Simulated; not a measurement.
**Ionising nitrogen step by step, N to N⁶⁺**

Aim: the successive ionisation energies of nitrogen, each ion in the ground configuration that NIST lists, set against the tabulated values. Each value is a difference of total energies (Δ-SCF).

Program: a radial shooting solver on a logarithmic mesh, Libxc functionals. Level of theory: Dirac Kohn-Sham, PBEsol, spin-unpolarised, spherical densities, point nucleus; open shells fill j = l - 1/2 first. These are calculated values, not measurements, unless marked.

## Step 1: The atom as given

| Property | Result |
| --- | --- |
| element | nitrogen (Z = 7) |
| charges | 0 to 6 |
| first configuration | [He] 2s2 2p3 |
| last configuration | 1s1 |

## Step 2: N, [He] 2s2 2p3

Input:

```text
Z 7
configuration [He] 2s2 2p3
relativity Dirac
functional pbe_sol,pbe_sol
spin unpolarised
j_filling energy
nucleus point
c 137.035999084
```

## Step 3: N⁺, [He] 2s2 2p2

Settings, as their differences from step 2:

```diff
@@ -1,3 +1,3 @@
 Z 7
-configuration [He] 2s2 2p3
+configuration [He] 2s2 2p2 3s0 3p0
 relativity Dirac
```

## Step 4: N²⁺, [He] 2s2 2p1

Settings, as their differences from step 3:

```diff
@@ -1,3 +1,3 @@
 Z 7
-configuration [He] 2s2 2p2 3s0 3p0
+configuration [He] 2s2 2p1 3s0 3p0
 relativity Dirac
```

## Step 5: N³⁺, [He] 2s2

Settings, as their differences from step 4:

```diff
@@ -1,3 +1,3 @@
 Z 7
-configuration [He] 2s2 2p1 3s0 3p0
+configuration [He] 2s2
 relativity Dirac
```

## Step 6: N⁴⁺, [He] 2s1

Settings, as their differences from step 5:

```diff
@@ -1,3 +1,3 @@
 Z 7
-configuration [He] 2s2
+configuration [He] 2s1
 relativity Dirac
```

## Step 7: N⁵⁺, [He]

Settings, as their differences from step 6:

```diff
@@ -1,3 +1,3 @@
 Z 7
-configuration [He] 2s1
+configuration [He]
 relativity Dirac
```

## Step 8: N⁶⁺, 1s1

Settings, as their differences from step 7:

```diff
@@ -1,3 +1,3 @@
 Z 7
-configuration [He]
+configuration 1s1
 relativity Dirac
```

Q: Predict the outcome of this session. Wanted: for each run, species; configuration; Δ-SCF; −ε(HOMO); NIST; error.

The runs gave:

```tsv
species	configuration	Δ-SCF (eV)	−ε(HOMO) (eV)	NIST (eV)	error (%)
N	[He] 2s2 2p3	13.508	7.025	14.534 (exp.)	-7.1
N⁺	[He] 2s2 2p2	28.749	20.607	29.601 (semi-emp.)	-2.9
N²⁺	[He] 2s2 2p1	46.904	37.379	47.445 (semi-emp.)	-1.1
N³⁺	[He] 2s2	77.517	67.854	77.474 (exp.)	+0.1
N⁴⁺	[He] 2s1	96.525	87.222	97.890 (exp.)	-1.4
N⁵⁺	[He]	558.71	509.47	552.07 (theory)	+1.2
N⁶⁺	1s1	654.10	608.15	667.05 (theory)	-1.9
```

Reference values: NIST Atomic Spectra Database (exp. measured, semi-emp. semi-empirical, theory a theoretical value adopted there). Per unit of the charge left behind, the cost jumps most at N⁵⁺ ([He]): from 96.525 to 558.71 eV. There the highest level belongs to another shell. The Δ-SCF values miss the measured or semi-empirical entries by -2.5 % in the signed mean; the largest miss is -7.1 % (N). Minus the highest eigenvalue gives 52 to 93 % of the Δ-SCF value along the ladder. Spin polarisation and multiplet splitting are left out, so open shells lie too high by an amount that depends on their filling.

**Sources of the measured values.**

From NIST Atomic Spectra Database: ionisation energy of N 14.5341 eV; ionisation energy of N³⁺ 77.4735 eV; ionisation energy of N⁴⁺ 97.8901 eV.

Time and hardware: 7 timed runs behind this took 0.02 to 3.1 s of wall time each (median 0.03 s), on one thread (processor not recorded).
